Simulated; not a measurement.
# B4C: from a guess to a relaxed structure, part 2 of 2

Aim: relax a trial structure of B4C and see where it ends.

DFT PBE, scalar-relativistic, plane waves, PAW.

## 5. Spin check on a coarse mesh

The input, input.yaml:

```yaml
crystal:
  lattice:
    - [-1.9464356536, 1.9464356536, 2.2276585092]
    - [1.9464356536, -1.9464356536, 2.2276585092]
    - [1.9464356536, 1.9464356536, -2.2276585092]
  atoms:
    - { symbol: B, position: [0.6703871975, 0.6703871975, 0.0] }
    - { symbol: B, position: [0.5, 0.0, 0.5] }
    - { symbol: B, position: [0.0, 0.5, 0.5] }
    - { symbol: B, position: [0.3296128025, 0.3296128025, 0.0] }
    - { symbol: C, position: [0.0, 0.0, 0.0], spin: 1.0 }
basis:
  ecutwfc: 420
kpoints:
  mp_grid: { grid: [6, 6, 6] }
hamiltonian:
  xc: pbe
scf:
  occupations: { method: gaussian, width: 0.1 }
  lower_state_search: "off"
output:
  forces: true
  stress: true
  eigenvalues: true
  populations: true
magnetization:
  spin_polarized: true
```

The run is started by

```sh
$ dft run input.yaml --threads 1 --pin off --max-ram 2560MiB --backend cpu --events-out ev --progress --plain --runs-dir out
```

The program printed, shortened:

```text
[...]
SCF converged after 14 iterations
Magnetization: 0.0000 μB (8.0000 up, 8.0000 down)
Absolute magnetization: 0.0000 μB (∫|ρ↑−ρ↓|, with the PAW one-centre terms)
Spin contamination: 0.0000 ħ² per cell (⟨S²⟩ above its minimum at these occupations)
[...]
  k-point 0 ↑: bands = ["-6.3787", "2.8564", "3.9728", "6.3079", "6.3079", "7.6945", "7.6945", "8.8778", "11.4114", "11.4976", "11.4976", "11.8166", "17.9688", "17.9802"]
[...]
--- Löwdin populations: 5 sites ---
  site symbol       q [e]    m [muB]
     0      B      2.9482    -0.0000
     1      B      2.8792     0.0000
     2      B      2.8792     0.0000
     3      B      2.9482    -0.0000
     4      C      4.2782    -0.0000
  spilling = 0.004184 (of n_electrons = 16.000000)
```

Wall time 1.4 s (1 thread of AMD EPYC 9R45 (Zen 5), shared host); peak memory 0.32 GiB.

By site:

| atom | Löwdin electrons |
| --- | --- |
| B1 | 2.95 |
| B2 | 2.88 |
| B3 | 2.88 |
| B4 | 2.95 |
| C5 | 4.28 |

The same cell is solved with trial moments on C. The largest site moment that stays is 0.00 μB and the cell's total 0.00 μB. The workflow keeps spin only above 0.25 μB on a site, so the next run goes without spin.

## 6. Final relaxation

The end of the coarse run is made exact in the group found at a tolerance of 0.06 Å and reduced to its primitive cell.

The input, input.yaml:

```yaml
crystal:
  lattice:
    - [-1.9464356536, 1.9464356536, 2.2276585092]
    - [1.9464356536, -1.9464356536, 2.2276585092]
    - [1.9464356536, 1.9464356536, -2.2276585092]
  atoms:
    - { symbol: B, position: [0.6703871975, 0.6703871975, 0.0] }
    - { symbol: B, position: [0.5, 0.0, 0.5] }
    - { symbol: B, position: [0.0, 0.5, 0.5] }
    - { symbol: B, position: [0.3296128025, 0.3296128025, 0.0] }
    - { symbol: C, position: [0.0, 0.0, 0.0] }
basis:
  ecutwfc: 420
kpoints:
  mp_grid: { grid: [14, 14, 14] }
hamiltonian:
  xc: pbe
scf:
  occupations: { method: gaussian, width: 0.1 }
output:
  forces: true
  stress: true
  eigenvalues: true
relax:
  adjacent_minimum: "off"
  f_tol: 0.01
  max_steps: 80
  cell: { stress_tol: 0.05 }
```

The run is started by

```sh
$ dft run input.yaml --threads 1 --pin off --max-ram 2560MiB --backend cpu --events-out ev --progress --plain --runs-dir out
```

The program printed:

```text
Warning: RAYON_NUM_THREADS=1 ignored (pool sized by the plan → 1); use --threads N
[... 9 set-up lines as earlier in the session ...]
Crystal: 5 atoms, lattice volume = 33.759 Å³
Basis set: ecut = 420 eV, 635 PW (Γ), exchange–correlation on 48×48×48 points (8 copies of the dense FFT grid, shifted against one another)
Bands: 13, of which v1, the nominal top of the filled ones, is band 8 counted from 1 (7 counted from 0)
[... 1 set-up line as earlier in the session ...]
Space group: I4/mmm (ITA 139), of the structure as read, at distance tolerance 3.2e-5 Å
k-points: 244 of 2744
[... 8 set-up lines as earlier in the session ...]
SCF iter   1: F=—  HF=-868.288600 eV  |F-HF|=—  |Δ(HF+E_count)|=         —  Δρ=8.91e-3  dr2=2.93e-2  ethr=1.77e-3  ⟨swp⟩=5.3  Hψ=17354  notcnv=0
preconditioner: auto → Kerker (q_TF=auto, 2.409 Å⁻¹)  [metal: Δε(μ)=0.008 eV  Ē_g=11.608 eV  σ=0.100 eV  W_gap=0.04  n_scr=12 (ndim 8)  ℏωp=25.6 eV  f_vac=0.000  D(μ)=1.25/eV (n_scr^D=12)]
SCF iter   2: F=—  HF=-868.282261 eV  |F-HF|=—  |Δ(HF+E_count)|=   6.34e-3  Δρ=3.77e-3  dr2=4.00e-3  ethr=1.83e-4  ⟨swp⟩=1.0  Hψ=5126  notcnv=0
SCF iter   3: F=—  HF=-868.281557 eV  |F-HF|=—  |Δ(HF+E_count)|=   7.05e-4  Δρ=1.24e-3  dr2=3.29e-4  ethr=2.50e-5  ⟨swp⟩=2.7  Hψ=4829  notcnv=0
SCF iter   4: F=—  HF=-868.281547 eV  |F-HF|=—  |Δ(HF+E_count)|=   1.00e-5  Δρ=1.49e-4  dr2=4.80e-6  ethr=2.05e-6  ⟨swp⟩=2.0  Hψ=4988  notcnv=0
SCF iter   5: F=—  HF=-868.281565 eV  |F-HF|=—  |Δ(HF+E_count)|=   1.84e-5  Δρ=2.80e-5  dr2=1.79e-7  ethr=3.00e-8  ⟨swp⟩=2.6  Hψ=4909  notcnv=0
SCF iter   6: F=-868.281565 eV  HF=-868.281565 eV  |F-HF|=4.58e-10  |Δ(HF+E_count)|=   4.86e-8  Δρ=4.14e-6  dr2=3.44e-9  ethr=6.25e-10  ⟨swp⟩=6.7  Hψ=14593  notcnv=0
SCF 1 converged in 6 iterations: F = -868.281565 eV  dr2 = 3.44e-9
relax step   1: F+E_penalty+E_count = -868.28156504 eV  Δ(F+E_penalty+E_count) = +0.000e0 eV  max|allowed force component| = 5.637e-2 eV/Å  Δτ_max = 0.0000 Å  P = +0.293 GPa  Ω = 33.759 Å³  (6 SCF iters, dr2 threshold 1.00e-7 eV, accepted)
Crystal: 5 atoms, lattice volume = 33.829 Å³
[... 2 set-up lines as earlier in the session ...]
iter 1 solved again at ethr=3.03e-7 eV; its pass at ethr=3.10e-3 eV (dr2=4.84e-5 eV) is discarded
SCF iter   1: F=—  HF=-868.282358 eV  |F-HF|=—  |Δ(HF+E_count)|=         —  Δρ=5.24e-4  dr2=5.53e-5  ethr=3.03e-7  ⟨swp⟩=2.2  Hψ=21212  notcnv=0
preconditioner: auto → Kerker (q_TF=auto, 2.408 Å⁻¹)  [metal: Δε(μ)=0.005 eV  Ē_g=11.573 eV  σ=0.100 eV  W_gap=0.03  n_scr=12 (ndim 8)  ℏωp=25.5 eV  f_vac=0.000  D(μ)=1.23/eV (n_scr^D=12)]
SCF iter   2: F=—  HF=-868.282364 eV  |F-HF|=—  |Δ(HF+E_count)|=   5.80e-6  Δρ=2.94e-4  dr2=1.76e-5  ethr=3.03e-7  ⟨swp⟩=1.0  Hψ=3172  notcnv=0
SCF iter   3: F=-868.282358 eV  HF=-868.282358 eV  |F-HF|=7.31e-8  |Δ(HF+E_count)|=   5.50e-6  Δρ=2.74e-5  dr2=2.27e-7  ethr=3.12e-9  ⟨swp⟩=4.0  Hψ=15975  notcnv=0
SCF 2 converged in 3 iterations: F = -868.282358 eV  dr2 = 2.27e-7
relax step   2: F+E_penalty+E_count = -868.28235839 eV  Δ(F+E_penalty+E_count) = -7.934e-4 eV  max|allowed force component| = 4.947e-2 eV/Å  Δτ_max = 0.0002 Å  P = +0.200 GPa  Ω = 33.829 Å³  energy of the carried Pulay correction = -1.577e-4 eV  (3 SCF iters, dr2 threshold 5.00e-7 eV, accepted)
Crystal: 5 atoms, lattice volume = 33.915 Å³
iter 1 solved again at ethr=5.62e-7 eV; its pass at ethr=3.10e-3 eV (dr2=9.00e-5 eV) is discarded
SCF iter   1: F=—  HF=-868.282534 eV  |F-HF|=—  |Δ(HF+E_count)|=         —  Δρ=6.27e-4  dr2=9.69e-5  ethr=5.62e-7  ⟨swp⟩=2.1  Hψ=20979  notcnv=0
preconditioner: auto → Kerker (q_TF=auto, 2.407 Å⁻¹)  [metal: Δε(μ)=0.012 eV  Ē_g=11.562 eV  σ=0.100 eV  W_gap=0.07  n_scr=12 (ndim 8)  ℏωp=25.5 eV  f_vac=0.000  D(μ)=1.20/eV (n_scr^D=12)]
SCF iter   2: F=—  HF=-868.282531 eV  |F-HF|=—  |Δ(HF+E_count)|=   3.53e-6  Δρ=3.54e-4  dr2=3.11e-5  ethr=5.62e-7  ⟨swp⟩=1.0  Hψ=3172  notcnv=0
SCF iter   3: F=—  HF=-868.282521 eV  |F-HF|=—  |Δ(HF+E_count)|=   1.03e-5  Δρ=4.50e-5  dr2=6.66e-7  ethr=1.94e-7  ⟨swp⟩=2.0  Hψ=5130  notcnv=0
SCF iter   4: F=-868.282521 eV  HF=-868.282521 eV  |F-HF|=2.41e-10  |Δ(HF+E_count)|=   1.22e-7  Δρ=1.57e-5  dr2=4.99e-8  ethr=3.12e-9  ⟨swp⟩=5.0  Hψ=13855  notcnv=0
SCF 3 converged in 4 iterations: F = -868.282521 eV  dr2 = 4.99e-8
relax step   3: F+E_penalty+E_count = -868.28252051 eV  Δ(F+E_penalty+E_count) = -1.621e-4 eV  max|allowed force component| = 3.855e-3 eV/Å  Δτ_max = 0.0008 Å  P = +0.023 GPa  Ω = 33.915 Å³  energy of the carried Pulay correction = -3.498e-4 eV  (4 SCF iters, dr2 threshold 5.00e-7 eV, accepted)
Crystal: 5 atoms, lattice volume = 33.918 Å³
iter 1 solved again at ethr=4.71e-9 eV; its pass at ethr=3.10e-3 eV (dr2=7.54e-7 eV) is discarded
SCF iter   1: F=—  HF=-868.282498 eV  |F-HF|=—  |Δ(HF+E_count)|=         —  Δρ=5.10e-5  dr2=7.84e-7  ethr=4.71e-9  ⟨swp⟩=1.2  Hψ=19302  notcnv=0
preconditioner: auto → Kerker (q_TF=auto, 2.407 Å⁻¹)  [metal: Δε(μ)=0.016 eV  Ē_g=11.560 eV  σ=0.100 eV  W_gap=0.09  n_scr=12 (ndim 8)  ℏωp=25.5 eV  f_vac=0.000  D(μ)=1.21/eV (n_scr^D=12)]
SCF iter   2: F=—  HF=-868.282516 eV  |F-HF|=—  |Δ(HF+E_count)|=   1.72e-5  Δρ=2.47e-5  dr2=1.38e-7  ethr=4.71e-9  ⟨swp⟩=2.2  Hψ=4728  notcnv=0
SCF iter   3: F=-868.282516 eV  HF=-868.282516 eV  |F-HF|=1.00e-9  |Δ(HF+E_count)|=   3.43e-8  Δρ=5.63e-6  dr2=6.75e-9  ethr=7.43e-11  ⟨swp⟩=3.3  Hψ=13318  notcnv=0
SCF 4 converged in 3 iterations: F = -868.282516 eV  dr2 = 6.75e-9
relax step   4: F+E_penalty+E_count = -868.28251563 eV  Δ(F+E_penalty+E_count) = +4.882e-6 eV  max|allowed force component| = 9.675e-4 eV/Å  Δτ_max = 0.0001 Å  P = -0.009 GPa  Ω = 33.918 Å³  energy of the carried Pulay correction = -3.553e-4 eV  (3 SCF iters, dr2 threshold 1.19e-8 eV, accepted)
Initial wavefunctions: pseudopotential atomic-orbital guess (no wavefunctions were taken with the density)
iter 1 solved again at ethr=2.13e-8 eV; its pass at ethr=3.10e-3 eV (dr2=3.41e-6 eV) is discarded
SCF iter   1: F=—  HF=-868.282851 eV  |F-HF|=—  |Δ(HF+E_count)|=         —  Δρ=2.38e-5  dr2=2.61e-8  ethr=2.13e-8  ⟨swp⟩=3.6  Hψ=26063  notcnv=0
preconditioner: auto → Kerker (q_TF=auto, 2.407 Å⁻¹)  [metal: Δε(μ)=0.015 eV  Ē_g=11.560 eV  σ=0.100 eV  W_gap=0.09  n_scr=12 (ndim 8)  ℏωp=25.5 eV  f_vac=0.000  D(μ)=1.21/eV (n_scr^D=12)]
SCF iter   2: F=—  HF=-868.282868 eV  |F-HF|=—  |Δ(HF+E_count)|=   1.72e-5  Δρ=1.28e-5  dr2=7.68e-9  ethr=1.63e-10  ⟨swp⟩=2.6  Hψ=5046  notcnv=0
SCF iter   3: F=—  HF=-868.282868 eV  |F-HF|=—  |Δ(HF+E_count)|=   3.40e-8  Δρ=8.42e-7  dr2=1.27e-10  ethr=4.80e-11  ⟨swp⟩=2.0  Hψ=5021  notcnv=0
SCF iter   4: F=-868.282868 eV  HF=-868.282868 eV  |F-HF|=5.91e-12  |Δ(HF+E_count)|=  4.55e-11  Δρ=2.48e-7  dr2=1.16e-11  ethr=1.00e-12  ⟨swp⟩=5.3  Hψ=13851  notcnv=0
SCF 5 converged in 4 iterations: F = -868.282868 eV  dr2 = 1.16e-11
relax step   5: F+E_penalty+E_count = -868.28286784 eV  Δ(F+E_penalty+E_count) = -3.522e-4 eV  max|allowed force component| = 1.212e-3 eV/Å  Δτ_max = 0.0000 Å  P = +0.005 GPa  Ω = 33.918 Å³  stress off target by 6.04e-3 GPa  SCF on the basis re-selected at this cell (its energy is not comparable with the rows above)  (4 SCF iters)
basis re-selected at this cell: Δ(F+E_penalty+E_count) = -3.522e-4 eV, ΔP = +0.014 GPa vs the last step (what re-selecting the basis moved, of the pressure what is left beyond the Pulay correction that the steps carried, after the strain that the cell walked since its last selection, with what the two solves' SCF thresholds leave and, on support functions, any second-order correction that the steps lacked; it is no measure of the basis error at this ecutwfc). This SCF's stress stands 6.04e-3 GPa from its target on what of the cell is left free (relax.cell.stress_tol is 5.00e-2 GPa) and its largest allowed force component is 1.21e-3 eV/Å (relax.f_tol is 1.00e-2 eV/Å): within both
SCF converged after 4 iterations
Free energy (F): -868.282868 eV
Harris-Foulkes:  -868.282868 eV  (|F-HF|=5.91e-12)
Internal energy: -868.276837 eV  (E = F + TS)
E sigma→0 (E₀):  -868.279852 eV
Entropy (-TS):   -0.006031 eV (-1.206 meV/atom)
Fermi energy:    11.416075 eV
--- Per-component energies (eV) ---
  E_band       = 62.146749
  E_kinetic    = 279.454363
  E_local      = -126.336027  (includes V_loc(G=0)·N_el)
  E_nonlocal   = 74.711836
  E_hartree    = 30.757999
  E_xc         = -175.071074
  E_vxc        = -210.337250  (∫ρ·V_xc dr)
  E_paw        = -413.098416  (= ΣΔE_a)
  E_vpaw       = -16.862191  (= ΣTr[D̂ρ^β])
  E_aug_tail   = -0.000004  (compensation charges beyond the density's cutoff)
  E_ewald      = -538.695515
  E_smearing   = -0.006031  (= −TS)
  E_closure    = -0.000000  (closes the sum)
  Σ components = -868.282868   (vs F -868.282868, Δ=0.00e0)
--- Forces (eV/Å), atoms counted from 1 ---
  atom   1  B      0.00000000     0.00000000     0.00121195
  atom   2  B      0.00000000     0.00000000     0.00000000
  atom   3  B      0.00000000     0.00000000     0.00000000
  atom   4  B      0.00000000     0.00000000    -0.00121195
  atom   5  C     -0.00000000     0.00000000     0.00000000
  max |Σ_I F_I| component: 3.47e-18 eV/Å
--- Stress (GPa, compression-positive) ---
        0.004501      -0.000000       0.000000
       -0.000000       0.004501      -0.000000
        0.000000       0.000000       0.006039
  P = ⅓ Tr σ = 0.0050 GPa (0.050 kbar)
--- Band table (eV; the first three rows and the last of 244) ---
  k-point 0: bands = ["-6.3982", "2.7796", "3.8923", "6.2754", "6.2754", "7.6419", "7.6419", "8.7850", "11.3392", "11.4643", "11.4643", "11.6260", "17.8753"]
  k-point 1: bands = ["-6.3224", "2.5487", "3.8131", "6.1888", "6.2433", "7.4914", "7.6206", "8.3604", "11.5919", "11.6760", "12.0265", "12.0508", "18.0467"]
  k-point 2: bands = ["-6.0965", "2.0282", "3.6062", "5.2039", "6.1063", "7.5869", "7.6794", "8.0922", "12.2598", "12.2764", "12.7710", "13.3041", "18.1611"]
  k-point 243: bands = ["-2.4667", "0.0574", "0.9988", "1.6750", "1.6750", "4.6762", "10.8215", "11.6770", "11.6770", "14.2493", "16.6220", "16.6220", "21.2228"]
--- Relaxed structure (4 steps of the walk, 4 accepted, 1 SCFs on fresh bases) ---
  F+E_penalty+E_count = -868.28286784 eV   max|allowed force component| = 1.212e-3 eV/Å   (the final SCF, on the basis selected at the relaxed cell)
  cell:  # Å, volume = 33.9177 Å³
    - [-1.952886518231584, 1.952886518231584, 2.2233701635002405]
    - [1.952886518231584, -1.952886518231584, 2.2233701635002405]
    - [1.952886518231584, 1.952886518231584, -2.2233701635002405]
  atoms:
    - { symbol: B, position: [0.6706066882255531, 0.6706066882255531, -7.837001143671863e-36] }
    - { symbol: B, position: [0.49999999999999994, -1.1863320991611427e-20, 0.49999999999999994] }
    - { symbol: B, position: [-1.186332099161142e-20, 0.49999999999999994, 0.49999999999999994] }
    - { symbol: B, position: [0.32939331177444675, 0.32939331177444675, -4.2396387990394916e-36] }
    - { symbol: C, position: [-1.1863320991611423e-20, -1.1863320991611424e-20, 7.633567833035152e-37] }
```

It took 12 s on 1 thread of AMD EPYC 9R45 (Zen 5), shared host; peak memory 0.43 GiB.

The steps of the relaxation:

| step | E - E(step 1) (eV/cell) | largest force component (eV/Å) | pressure (GPa) | volume (Å³) |
| --- | --- | --- | --- | --- |
| 1 | 0.0000 | 0.0564 | 0.29 | 33.76 |
| 2 | -0.0008 | 0.0495 | 0.20 | 33.83 |
| 3 | -0.0010 | 0.0039 | 0.02 | 33.92 |
| 4 | -0.0010 | 0.0010 | -0.01 | 33.92 |
| 5 | -0.0013 | 0.0012 | 0.01 | 33.92 |

Step 1 is the start. Step 5 repeats the geometry before it on a plane-wave basis chosen anew for that cell, so its energy need not be comparable with the rows above.

Lengths and angles in the start's conventional setting:

|  | before | after | change |
| --- | --- | --- | --- |
| a (Å) | 3.893 | 3.906 | +0.3 % |
| b (Å) | 3.893 | 3.906 | +0.3 % |
| c (Å) | 4.455 | 4.447 | -0.2 % |
| volume (Å³/atom) | 6.75 | 6.78 | +0.5 % |
| shortest distance (Å) | 1.469 | 1.465 | -0.3 % |
| space group (0.01 Å) | I4/mmm | I4/mmm | same |

Forces and stress were held to the start's 16 operations: a distortion of lower symmetry was not tested.

## 7. Summary of results

What follows sums up all 2 parts. Changes of volume or cell count from the first structure of part 1.

| quantity | value |
| --- | --- |
| symmetry at the end (tolerance 0.05 Å) | space group I4/mmm (No. 139) |
| conventional cell | a = 3.906 Å, b = 3.906 Å, c = 4.447 Å, α = 90.00°, β = 90.00°, γ = 90.00° |
| volume | 6.78 Å³/atom |
| energy over the elements | +1.26 eV/atom |
| gap on the mesh | none (metal) |

The space group I4/mmm (No. 139) is kept, and the volume per atom shrinks by 10.6 % from the first guess. With a positive formation energy it can't be a ground state. No finished test with a distortion of lower symmetry is shown, so the end may be a saddle point. Other magnetic orders were not searched.
